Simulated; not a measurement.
# YCo5 (P6/mmm): from the first guess to the electronic structure, part 2 of 3

Task: find the zero-pressure cell of YCo5 (P6/mmm) and describe its electrons.

DFT LDA, scalar-relativistic, plane waves, PAW. Earlier steps stand in the parts before.

## Step 3: Full relaxation once more, on the mesh of the new cell

File input.yaml:

```yaml
crystal:
  lattice:
    - [4.7704014481, 0.0, 0.0]
    - [-2.3852007241, 4.1312888403, 0.0]
    - [0.0, 0.0, 3.8571650866]
  atoms:
    - { symbol: "Y", position: [0.0, 0.0, 0.0] }
    - { symbol: Co, position: [0.3333333333, 0.6666666667, 0.0], spin: 1.54 }
    - { symbol: Co, position: [0.6666666667, 0.3333333333, 0.0], spin: 1.54 }
    - { symbol: Co, position: [0.5, 0.0, 0.5], spin: 1.55 }
    - { symbol: Co, position: [0.5, 0.5, 0.5], spin: 1.55 }
    - { symbol: Co, position: [0.0, 0.5, 0.5], spin: 1.55 }
basis:
  ecutwfc: 420
  ecutrho_ratio: 4
kpoints:
  mp_grid: { grid: [10, 10, 10] }
hamiltonian:
  xc: lda
scf:
  occupations: { method: gaussian, width: 0.05 }
output:
  forces: true
  stress: true
  eigenvalues: true
  populations: true
magnetization:
  spin_polarized: true
relax:
  f_tol: 0.01
  max_steps: 30
  cell: { stress_tol: 0.04 }
```

The run is started by

```
dft run input.yaml --threads 2 --pin off --max-ram 5120MiB --backend cpu --events-out ev --progress --plain --runs-dir out
```

Output:

```text
Warning: RAYON_NUM_THREADS=2 ignored (pool sized by the plan → 2); use --threads N
Engine: dft, x86_64-unknown-linux-gnu
Pseudopotentials: kind: paw
Pseudopotential: Y, paw, valence charge 11, recommended cutoff 420 eV (normal), Y.paw
Pseudopotential: Co, paw, valence charge 17, recommended cutoff 420 eV (normal), Co.paw
Functional definition: SPW92
  exchange = slater_x
  correlation = pw_c
Crystal: 6 atoms, lattice volume = 76.017 Å³
Basis set: ecut = 420 eV, 1471 PW (Γ)
Bands: 63, of which v1, the nominal top of the filled ones, is band 48 counted from 1 (47 counted from 0)
Symmetry: 24 space group operations
Space group: P6/mmm (ITA 191), of the structure as read, at distance tolerance 4.2e-5 Å
Magnetic group: BNS 191.233 (UNI 1463), of the structure as read, at distance tolerance 4.2e-5 Å
k-points: 84 of 1000
Non-local potential: Y, projectors of the file, l = 0: 3, l = 1: 2, l = 2: 2, l = 3: 1
Non-local potential: Co, projectors of the file, l = 0: 3, l = 1: 2, l = 2: 3, l = 3: 1
PAW form: soft (Blöchl's): semilocal exchange-correlation on the pseudo side does not see the compensation charge
PAW frozen core: Y, regenerated for the run's functional, and the local potential with it (the file was generated under x = pbe(κ = 0.804, μ = 0.2195149727645171), c = pbe(β = 0.06672455060314922))
PAW frozen core: Co, regenerated for the run's functional, and the local potential with it (the file was generated under x = pbe(κ = 0.804, μ = 0.2195149727645171), c = pbe(β = 0.06672455060314922))
PAW one-centre angular grid: Y, 590 points (default); XC on 64 Gauss nodes
PAW one-centre angular grid: Co, 590 points (default); XC on 64 Gauss nodes
Initial density: superposition of atomic densities (chi_scale 0.1, normalization cell, long waves kept (reshape's long-wave potential 0.00 eV rms))
Starting moments: Σ|m| = 7.73 μB on 5 of 6 sites
Initial wavefunctions: pseudopotential atomic-orbital guess
Functional: x = slater, c = lda
SCF iter   1: F=—  HF=-29062.838614 eV  |F-HF|=—  |Δ(HF+E_count)|=         —  Δρ=1.19e-1 (↑9.52e-2 ↓1.19e-1)  dr2=2.15e1  dr2_m=2.27e-1  M=7.005 μB ∫|m|=7.591 μB  β_m=0.30  ethr=3.10e-3  ⟨swp⟩=5.3  Hψ=32532  notcnv=0  defer=34
Mixer restart at iter 1: flushing history
preconditioner: auto → Kerker (q_TF=auto, 2.837 Å⁻¹)  [metal: Δε(μ)=0.005 eV  Ē_g=8.825 eV  σ=0.050 eV  W_gap=0.05  n_scr=26 (ndim 8)  ℏωp=31.3 eV  f_vac=0.000  D(μ)=6.10/eV (n_scr^D=70)]
spin=Collinear: Kerker preconditioning applied to the charge; magnetization (m = ρ↑ − ρ↓) channel mixes plain (no charge-response kernel on spin).
SCF iter   2: F=—  HF=-29055.284360 eV  |F-HF|=—  |Δ(HF+E_count)|=    7.55e0  Δρ=3.54e-2 (↑1.62e-2 ↓3.54e-2)  dr2=6.37e-1  dr2_m=3.61e-1  M=7.290 μB ∫|m|=7.958 μB  β_m=0.32  ethr=3.10e-3  ⟨swp⟩=2.9  Hψ=22444  notcnv=0  defer=983
SCF iter   3: F=—  HF=-29056.623408 eV  |F-HF|=—  |Δ(HF+E_count)|=    1.34e0  Δρ=2.36e-2 (↑2.36e-2 ↓1.21e-2)  dr2=3.85e-1  dr2_m=1.61e-1  M=7.195 μB ∫|m|=7.952 μB  β_m=0.58  ethr=6.64e-4  ⟨swp⟩=2.1  Hψ=13618  notcnv=0  defer=994
SCF iter   4: F=—  HF=-29059.005601 eV  |F-HF|=—  |Δ(HF+E_count)|=    2.38e0  Δρ=2.82e-2 (↑2.82e-2 ↓1.93e-2)  dr2=1.45e0  dr2_m=1.99e-2  M=6.930 μB ∫|m|=7.788 μB  β_m=0.79  ethr=4.01e-4  ⟨swp⟩=2.5  Hψ=16233  notcnv=0  defer=992
SCF iter   5: F=—  HF=-29059.951661 eV  |F-HF|=—  |Δ(HF+E_count)|=   9.46e-1  Δρ=1.12e-2 (↑1.12e-2 ↓9.74e-3)  dr2=4.31e-1  dr2_m=3.17e-3  M=6.643 μB ∫|m|=7.542 μB  β_m=0.85  ethr=4.01e-4  ⟨swp⟩=3.0  Hψ=21300  notcnv=0  defer=993
SCF iter   6: F=—  HF=-29060.024011 eV  |F-HF|=—  |Δ(HF+E_count)|=   7.24e-2  Δρ=8.48e-3 (↑8.00e-3 ↓8.48e-3)  dr2=1.29e-1  dr2_m=1.93e-3  M=6.532 μB ∫|m|=7.435 μB  β_m=0.68  ethr=4.01e-4  ⟨swp⟩=2.5  Hψ=17284  notcnv=0  defer=1011
SCF iter   7: F=—  HF=-29059.971830 eV  |F-HF|=—  |Δ(HF+E_count)|=         —  Δρ=6.43e-3 (↑1.77e-3 ↓6.43e-3)  dr2=2.48e-2  dr2_m=5.91e-3  M=6.506 μB ∫|m|=7.452 μB  β_m=0.68  ethr=1.35e-4  ⟨swp⟩=2.1  Hψ=16053  notcnv=0  defer=1010
Mixer restart at iter 7: flushing history
SCF iter   8: F=—  HF=-29060.002113 eV  |F-HF|=—  |Δ(HF+E_count)|=   3.03e-2  Δρ=3.08e-3 (↑2.34e-3 ↓3.08e-3)  dr2=3.99e-3  dr2_m=4.07e-3  M=6.553 μB ∫|m|=7.504 μB  β_m=0.84  ethr=2.58e-5  ⟨swp⟩=2.0  Hψ=16030  notcnv=0  defer=1010
SCF iter   9: F=—  HF=-29060.005177 eV  |F-HF|=—  |Δ(HF+E_count)|=   3.06e-3  Δρ=3.41e-3 (↑1.95e-3 ↓3.41e-3)  dr2=1.56e-2  dr2_m=6.22e-4  M=6.571 μB ∫|m|=7.528 μB  β_m=0.88  ethr=4.16e-6  ⟨swp⟩=2.0  Hψ=19687  notcnv=0  defer=1010
SCF iter  10: F=—  HF=-29060.003332 eV  |F-HF|=—  |Δ(HF+E_count)|=   1.85e-3  Δρ=1.61e-3 (↑9.10e-4 ↓1.61e-3)  dr2=2.52e-3  dr2_m=1.10e-4  M=6.589 μB ∫|m|=7.548 μB  β_m=0.85  ethr=4.16e-6  ⟨swp⟩=2.0  Hψ=20605  notcnv=0  defer=1011
SCF iter  11: F=—  HF=-29060.004091 eV  |F-HF|=—  |Δ(HF+E_count)|=   7.59e-4  Δρ=1.20e-3 (↑1.01e-3 ↓1.20e-3)  dr2=1.94e-3  dr2_m=1.02e-5  M=6.580 μB ∫|m|=7.537 μB  β_m=0.69  ethr=2.62e-6  ⟨swp⟩=2.0  Hψ=14637  notcnv=0  defer=1008
SCF iter  12: F=—  HF=-29060.003942 eV  |F-HF|=—  |Δ(HF+E_count)|=   1.49e-4  Δρ=1.66e-4 (↑1.65e-4 ↓1.66e-4)  dr2=9.75e-6  dr2_m=1.68e-5  M=6.576 μB ∫|m|=7.532 μB  β_m=0.84  ethr=2.02e-6  ⟨swp⟩=2.0  Hψ=14417  notcnv=0  defer=1007
SCF iter  13: F=—  HF=-29060.003966 eV  |F-HF|=—  |Δ(HF+E_count)|=   2.44e-5  Δρ=3.18e-5 (↑3.18e-5 ↓2.45e-5)  dr2=3.86e-7  dr2_m=3.19e-7  M=6.578 μB ∫|m|=7.535 μB  β_m=0.86  ethr=1.02e-8  ⟨swp⟩=2.0  Hψ=18737  notcnv=0  defer=1007
SCF iter  14: F=—  HF=-29060.003966 eV  |F-HF|=—  |Δ(HF+E_count)|=   1.88e-7  Δρ=3.57e-5 (↑1.78e-5 ↓3.57e-5)  dr2=1.52e-6  dr2_m=9.12e-8  M=6.578 μB ∫|m|=7.535 μB  β_m=0.86  ethr=4.02e-10  ⟨swp⟩=2.0  Hψ=14569  notcnv=0  defer=1007
SCF iter  15: F=—  HF=-29060.003966 eV  |F-HF|=—  |Δ(HF+E_count)|=   1.29e-8  Δρ=1.16e-5 (↑5.59e-6 ↓1.16e-5)  dr2=1.64e-7  dr2_m=1.18e-8  M=6.578 μB ∫|m|=7.535 μB  β_m=0.81  ethr=4.02e-10  ⟨swp⟩=2.0  Hψ=14614  notcnv=0  defer=1007
SCF iter  16: F=—  HF=-29060.003966 eV  |F-HF|=—  |Δ(HF+E_count)|=   2.06e-8  Δρ=5.51e-6 (↑1.03e-6 ↓5.51e-6)  dr2=1.26e-8  dr2_m=6.46e-9  M=6.578 μB ∫|m|=7.535 μB  β_m=0.90  ethr=1.71e-10  ⟨swp⟩=2.0  Hψ=13624  notcnv=0  defer=1007
SCF iter  17: F=—  HF=-29060.003966 eV  |F-HF|=—  |Δ(HF+E_count)|=   7.69e-9  Δρ=1.21e-5 (↑2.04e-6 ↓1.21e-5)  dr2=1.29e-7  dr2_m=1.95e-8  M=6.578 μB ∫|m|=7.535 μB  β_m=0.95  ethr=1.31e-11  ⟨swp⟩=2.0  Hψ=14340  notcnv=0  defer=1007
SCF iter  18: F=-29060.003966 eV  HF=-29060.003966 eV  |F-HF|=2.66e-8  |Δ(HF+E_count)|=   3.57e-9  Δρ=6.28e-6 (↑6.00e-7 ↓6.28e-6)  dr2=3.09e-8  dr2_m=5.80e-9  M=6.578 μB ∫|m|=7.535 μB  ethr=1.31e-11  ⟨swp⟩=7.3  Hψ=33420  notcnv=0
SCF 1 converged in 18 iterations: F = -29060.003966 eV  dr2 = 3.09e-8
relax step   1: F+E_penalty+E_count = -29060.00396636 eV  Δ(F+E_penalty+E_count) = +0.000e0 eV  max|allowed force component| = 1.330e-17 eV/Å  Δτ_max = 0.0000 Å  P = -0.001 GPa  Ω = 76.017 Å³  (18 SCF iters, dr2 threshold 1.00e-7 eV, accepted)
Initial density: handed on by an earlier stage of this run
Starting moments: Σ|m| = 7.73 μB on 5 of 6 sites; this step starts from the density that it was given
Initial wavefunctions: pseudopotential atomic-orbital guess (no wavefunctions were taken with the density)
iter 1 solved again at ethr=2.66e-8 eV; its pass at ethr=3.10e-3 eV (dr2=2.56e-5 eV) is discarded
SCF iter   1: F=—  HF=-29060.003968 eV  |F-HF|=—  |Δ(HF+E_count)|=         —  Δρ=1.12e-6 (↑7.39e-7 ↓1.12e-6)  dr2=7.29e-10  dr2_m=3.52e-10  M=6.578 μB ∫|m|=7.535 μB  β_m=0.65  ethr=2.66e-8  ⟨swp⟩=4.0  Hψ=68581  notcnv=0
eigensolver tolerance schedule: the retry pair's looser diagonalisation over-reported the residual by 35061.64 of it (diagonalisation noise at 0.43 of the residual, at the tolerance the schedule requests for it); recorded, not acted on — ethr = c·dr2/N_el stays at c = 1.0e-1
preconditioner: auto → none  [metal: Δε(μ)=0.007 eV  Ē_g=8.884 eV  σ=0.050 eV  W_gap=0.08  n_scr=8 (ndim 8)  ℏωp=31.3 eV  f_vac=0.000  D(μ)=9.90/eV (n_scr^D=148)]
SCF iter   2: F=—  HF=-29060.003966 eV  |F-HF|=—  |Δ(HF+E_count)|=   1.87e-6  Δρ=1.39e-6 (↑1.39e-6 ↓7.61e-7)  dr2=1.74e-9  dr2_m=1.34e-10  M=6.578 μB ∫|m|=7.535 μB  β_m=0.30  ethr=1.00e-12  ⟨swp⟩=3.2  Hψ=26478  notcnv=0
SCF iter   3: F=—  HF=-29060.003966 eV  |F-HF|=—  |Δ(HF+E_count)|=  6.15e-10  Δρ=4.11e-7 (↑3.13e-7 ↓4.11e-7)  dr2=4.38e-11  dr2_m=7.39e-11  M=6.578 μB ∫|m|=7.535 μB  β_m=0.46  ethr=1.00e-12  ⟨swp⟩=2.0  Hψ=17812  notcnv=0
SCF iter   4: F=—  HF=-29060.003966 eV  |F-HF|=—  |Δ(HF+E_count)|=  7.28e-12  Δρ=3.08e-7 (↑1.20e-7 ↓3.08e-7)  dr2=3.34e-11  dr2_m=2.97e-11  M=6.578 μB ∫|m|=7.535 μB  β_m=0.49  ethr=1.00e-12  ⟨swp⟩=1.0  Hψ=10584  notcnv=0
SCF iter   5: F=—  HF=-29060.003966 eV  |F-HF|=—  |Δ(HF+E_count)|=  3.64e-11  Δρ=2.05e-7 (↑2.05e-7 ↓1.14e-7)  dr2=1.22e-11  dr2_m=1.31e-11  M=6.578 μB ∫|m|=7.535 μB  β_m=0.47  ethr=1.00e-12  ⟨swp⟩=1.0  Hψ=10584  notcnv=0
SCF iter   6: F=—  HF=-29060.003966 eV  |F-HF|=—  |Δ(HF+E_count)|=  3.64e-12  Δρ=1.29e-7 (↑8.21e-8 ↓1.29e-7)  dr2=9.34e-12  dr2_m=5.58e-12  M=6.578 μB ∫|m|=7.535 μB  β_m=0.62  ethr=1.00e-12  ⟨swp⟩=1.0  Hψ=10584  notcnv=0
SCF iter   7: F=—  HF=-29060.003966 eV  |F-HF|=—  |Δ(HF+E_count)|=  7.28e-12  Δρ=8.80e-8 (↑8.80e-8 ↓6.12e-8)  dr2=2.61e-12  dr2_m=2.92e-12  M=6.578 μB ∫|m|=7.535 μB  β_m=0.75  ethr=1.00e-12  ⟨swp⟩=1.0  Hψ=10584  notcnv=0
SCF iter   8: F=—  HF=-29060.003966 eV  |F-HF|=—  |Δ(HF+E_count)|=  3.64e-12  Δρ=2.70e-8 (↑1.98e-8 ↓2.70e-8)  dr2=4.69e-13  dr2_m=1.87e-13  M=6.578 μB ∫|m|=7.535 μB  β_m=0.86  ethr=1.00e-12  ⟨swp⟩=1.0  Hψ=10584  notcnv=0
SCF iter   9: F=-29060.003966 eV  HF=-29060.003966 eV  |F-HF|=2.91e-11  |Δ(HF+E_count)|=  3.64e-12  Δρ=1.52e-7 (↑1.64e-8 ↓1.52e-7)  dr2=2.01e-11  dr2_m=3.26e-12  M=6.578 μB ∫|m|=7.535 μB  ethr=1.00e-12  ⟨swp⟩=2.0  Hψ=25282  notcnv=0
SCF 2 converged in 9 iterations: F = -29060.003966 eV  dr2 = 2.01e-11
relax step   2: F+E_penalty+E_count = -29060.00396639 eV  Δ(F+E_penalty+E_count) = -2.560e-8 eV  max|allowed force component| = 6.746e-18 eV/Å  Δτ_max = 0.0000 Å  P = -0.001 GPa  Ω = 76.017 Å³  stress off target by 8.35e-4 GPa  SCF on the basis re-selected at this cell (its energy is not comparable with the rows above)  (9 SCF iters)
basis re-selected at this cell: Δ(F+E_penalty+E_count) = -2.560e-8 eV, ΔP = -0.000 GPa vs the last step (what re-selecting the basis moved, of the pressure what is left beyond the Pulay correction that the steps carried, after the strain that the cell walked since its last selection, with what the two solves' SCF thresholds leave and, on support functions, any second-order correction that the steps lacked; it is no measure of the basis error at this ecutwfc). This SCF's stress stands 8.35e-4 GPa from its target on what of the cell is left free (relax.cell.stress_tol is 4.00e-2 GPa) and its largest allowed force component is 6.75e-18 eV/Å (relax.f_tol is 1.00e-2 eV/Å): within both
SCF converged after 9 iterations
Magnetization: 6.5778 μB (51.2889 up, 44.7111 down)
Absolute magnetization: 7.5351 μB (∫|ρ↑−ρ↓|, with the PAW one-centre terms)
Spin contamination: 0.1601 ħ² per cell (⟨S²⟩ above its minimum at these occupations)
Per-site moments (μB) at R_I (Å): [(-0.13008360866951077, 1.1361044310831425), (1.395935522047659, 0.9775314251172209), (1.3959355220476586, 0.9775314251172209), (1.4088755827182338, 0.9775314251172209), (1.4088755827182327, 0.9775314251172209), (1.408875582718233, 0.9775314251172209)]
Free energy (F): -29060.003966 eV
Harris-Foulkes:  -29060.003966 eV  (|F-HF|=2.91e-11)
Internal energy: -29059.991591 eV  (E = F + TS)
E sigma→0 (E₀):  -29059.997779 eV
Entropy (-TS):   -0.012375 eV (-2.063 meV/atom)
Fermi energy:    17.132438 eV
--- Per-component energies (eV) ---
  E_band       = -1361.571169
  E_kinetic    = 2594.820745
  E_local      = -17176.159879  (includes V_loc(G=0)·N_el)
  E_nonlocal   = 2350.680951
  E_hartree    = 7304.446728
  E_xc         = -965.511684
  E_vxc        = -1229.128928  (∫ρ·V_xc dr)
  E_paw        = -9990.489771  (= ΣΔE_a)
  E_vpaw       = -2510.677594  (= ΣTr[D̂ρ^β])
  E_aug_tail   = 0.000148  (compensation charges beyond the density's cutoff)
  E_ewald      = -13180.199668
  E_core_change = 2.420839  (= ΣΔE_core)
  E_smearing   = -0.012375  (= −TS)
  E_closure    = 0.000000  (closes the sum)
  Σ components = -29060.003966   (vs F -29060.003966, Δ=0.00e0)
--- Forces (eV/Å), atoms counted from 1 ---
  atom   1  Y      0.00000000     0.00000000     0.00000000
  atom   2  Co     0.00000000     0.00000000    -0.00000000
  atom   3  Co    -0.00000000     0.00000000     0.00000000
  atom   4  Co     0.00000000     0.00000000     0.00000000
  atom   5  Co    -0.00000000     0.00000000     0.00000000
  atom   6  Co     0.00000000     0.00000000     0.00000000
  max |Σ_I F_I| component: 2.31e-18 eV/Å
--- Stress (GPa, compression-positive) ---
       -0.000835       0.000000       0.000000
        0.000000      -0.000835       0.000000
        0.000000       0.000000      -0.000458
  P = ⅓ Tr σ = -0.0007 GPa (-0.007 kbar)
--- Band table (eV; the first three rows and the last of 168) ---
  k-point 0 ↑: bands = ["-77.9277", "-77.8607", "-77.8607", "-77.8229", "-77.8114", "-41.8385", "-41.8002", "-41.6360", "-41.6360", "-41.5867", "-41.5288", "-41.5288", "-41.4895", "-41.4895", "-41.4565", "-41.4565", "-41.4028", "-41.4028", "-41.3915", "-41.3619", "-24.1734", "-4.3755", "-4.3755", "-4.2302", "8.8419", "11.8258", "13.0727", "13.0727", "13.1139", "13.1139", "13.2004", "13.2644", "13.4879", "13.4879", "13.9798", "14.4328", "14.4328", "14.8814", "14.8814", "15.2887", "15.3440", "15.3440", "15.7443", "15.7612", "15.7612", "16.0220", "16.0220", "17.0297", "17.0297", "17.0696", "18.5121", "18.6698", "18.6698", "18.6885", "19.5026", "19.9581", "19.9581", "21.7946", "21.7946", "26.1016", "26.3587", "26.3587", "28.3910"]
  k-point 1 ↑: bands = ["-77.9262", "-77.8607", "-77.8607", "-77.8229", "-77.8129", "-41.8505", "-41.7897", "-41.6340", "-41.6340", "-41.5746", "-41.5533", "-41.5533", "-41.4649", "-41.4649", "-41.4563", "-41.4563", "-41.4052", "-41.4052", "-41.3915", "-41.3728", "-24.1724", "-4.3743", "-4.3743", "-4.2486", "8.9613", "11.8602", "12.9759", "13.0647", "13.0647", "13.1195", "13.1195", "13.2474", "13.5239", "13.5239", "14.3509", "14.4991", "14.4991", "14.7839", "14.7839", "15.2327", "15.4741", "15.4741", "15.7391", "15.7648", "15.7648", "16.0397", "16.0397", "16.8862", "16.8862", "17.0697", "18.0076", "18.4979", "18.5968", "18.5968", "19.6372", "19.6372", "19.9218", "22.2777", "22.2777", "26.2197", "26.2197", "26.5097", "28.1263"]
  k-point 2 ↑: bands = ["-77.9220", "-77.8607", "-77.8607", "-77.8228", "-77.8171", "-41.8776", "-41.7592", "-41.6285", "-41.6285", "-41.5869", "-41.5869", "-41.5470", "-41.4554", "-41.4554", "-41.4312", "-41.4312", "-41.4116", "-41.4116", "-41.4044", "-41.3915", "-24.1699", "-4.3711", "-4.3711", "-4.2962", "9.3100", "11.9444", "12.5794", "12.9508", "12.9508", "13.2532", "13.2532", "13.3627", "13.6322", "13.6322", "14.6292", "14.6292", "14.6325", "14.6325", "14.9825", "15.0776", "15.7197", "15.7197", "15.7254", "15.7842", "15.7842", "16.1127", "16.1127", "16.5082", "16.5082", "16.8672", "17.0697", "18.3795", "18.3795", "18.4504", "19.1057", "19.1057", "20.5351", "23.2595", "23.2595", "25.8345", "25.8345", "26.6840", "27.1849"]
  k-point 83 ↓: bands = ["-76.2418", "-76.2354", "-76.2133", "-76.2053", "-76.2043", "-40.2082", "-40.1667", "-40.0796", "-40.0494", "-40.0399", "-39.9328", "-39.9206", "-39.9103", "-39.9048", "-39.8789", "-39.8464", "-39.8430", "-39.8340", "-39.8338", "-39.8066", "-24.2509", "-4.5196", "-4.4880", "-4.4797", "12.5379", "12.8975", "13.0777", "13.1753", "13.8815", "13.9247", "14.7118", "14.7658", "14.8244", "14.8679", "15.0006", "15.5415", "15.6046", "15.6363", "15.6795", "15.8100", "15.9764", "16.3744", "16.7782", "16.8042", "17.1302", "17.1971", "17.3343", "17.4067", "17.6155", "17.9385", "18.0886", "18.4827", "18.7912", "18.8727", "19.7062", "21.5694", "21.5805", "21.8839", "22.4338", "23.0306", "27.5509", "27.9197", "28.3086"]
--- Relaxed structure (1 steps of the walk, 1 accepted, 1 SCFs on fresh bases) ---
  F+E_penalty+E_count = -29060.00396639 eV   max|allowed force component| = 6.746e-18 eV/Å   (the final SCF, on the basis selected at the relaxed cell)
  cell:  # Å, volume = 76.0166 Å³
    - [4.770401448097302, 2.8867542773029433e-11, 0.0]
    - [-2.385200724073651, 4.131288840287903, 0.0]
    - [0.0, 0.0, 3.8571650866]
  atoms:
    - { symbol: Y, position: [0.0, 0.0, 0.0] }
    - { symbol: Co, position: [0.33333333333333326, 0.6666666666666666, 0.0] }
    - { symbol: Co, position: [0.6666666666666666, 0.33333333333333326, 0.0] }
    - { symbol: Co, position: [0.49999999999999994, -4.0389678347315804e-28, 0.49999999999999994] }
    - { symbol: Co, position: [0.4999999999999999, 0.49999999999999994, 0.49999999999999994] }
    - { symbol: Co, position: [0.0, 0.4999999999999999, 0.49999999999999994] }
--- Löwdin populations: 6 sites ---
  site symbol       q [e]    m [muB]
     0      Y     11.2041    -0.3514
     1     Co     16.7465     1.4148
     2     Co     16.7465     1.4148
     3     Co     16.7781     1.4254
     4     Co     16.7781     1.4254
     5     Co     16.7781     1.4254
  spilling = 0.010088 (of n_electrons = 96.000000)
```

Wall time 1.7 min (2 threads of Intel Xeon Platinum 8259CL at 2.50GHz (Skylake/Cascade Lake), shared host); peak memory 0.93 GiB.

How the relaxation went:

```tsv
step	energy from step 1 (meV/atom)	largest force component (eV/Å)	pressure (GPa)	volume (Å³/atom)
1	0.0	0.000	0.00	12.669
2	0.0	0.000	0.00	12.669
```

Step 1 is the start. Step 2 repeats the geometry before it on a plane-wave basis chosen anew for the final cell, which leaves the energy as it was.

In short: volume 12.669 Å³/atom, pressure 0.00 GPa, metallic, moments in the atoms' spheres Y -0.13; Co 1.40, 1.41 μB.

## Step 4: The cell, before and after

The cell before and after:

| cell as typed | before | after | change |
| --- | --- | --- | --- |
| a (Å) | 4.942 | 4.770 | -3.5 % |
| b (Å) | 4.942 | 4.770 | -3.5 % |
| c (Å) | 3.976 | 3.857 | -3.0 % |
| volume (Å³/atom) | 14.016 | 12.669 | -9.6 % |
| shortest distance (Å) | 2.447 | 2.370 | -3.2 % |
| space group | P6/mmm | P6/mmm | same |

(Continued in part 3 of 3.)
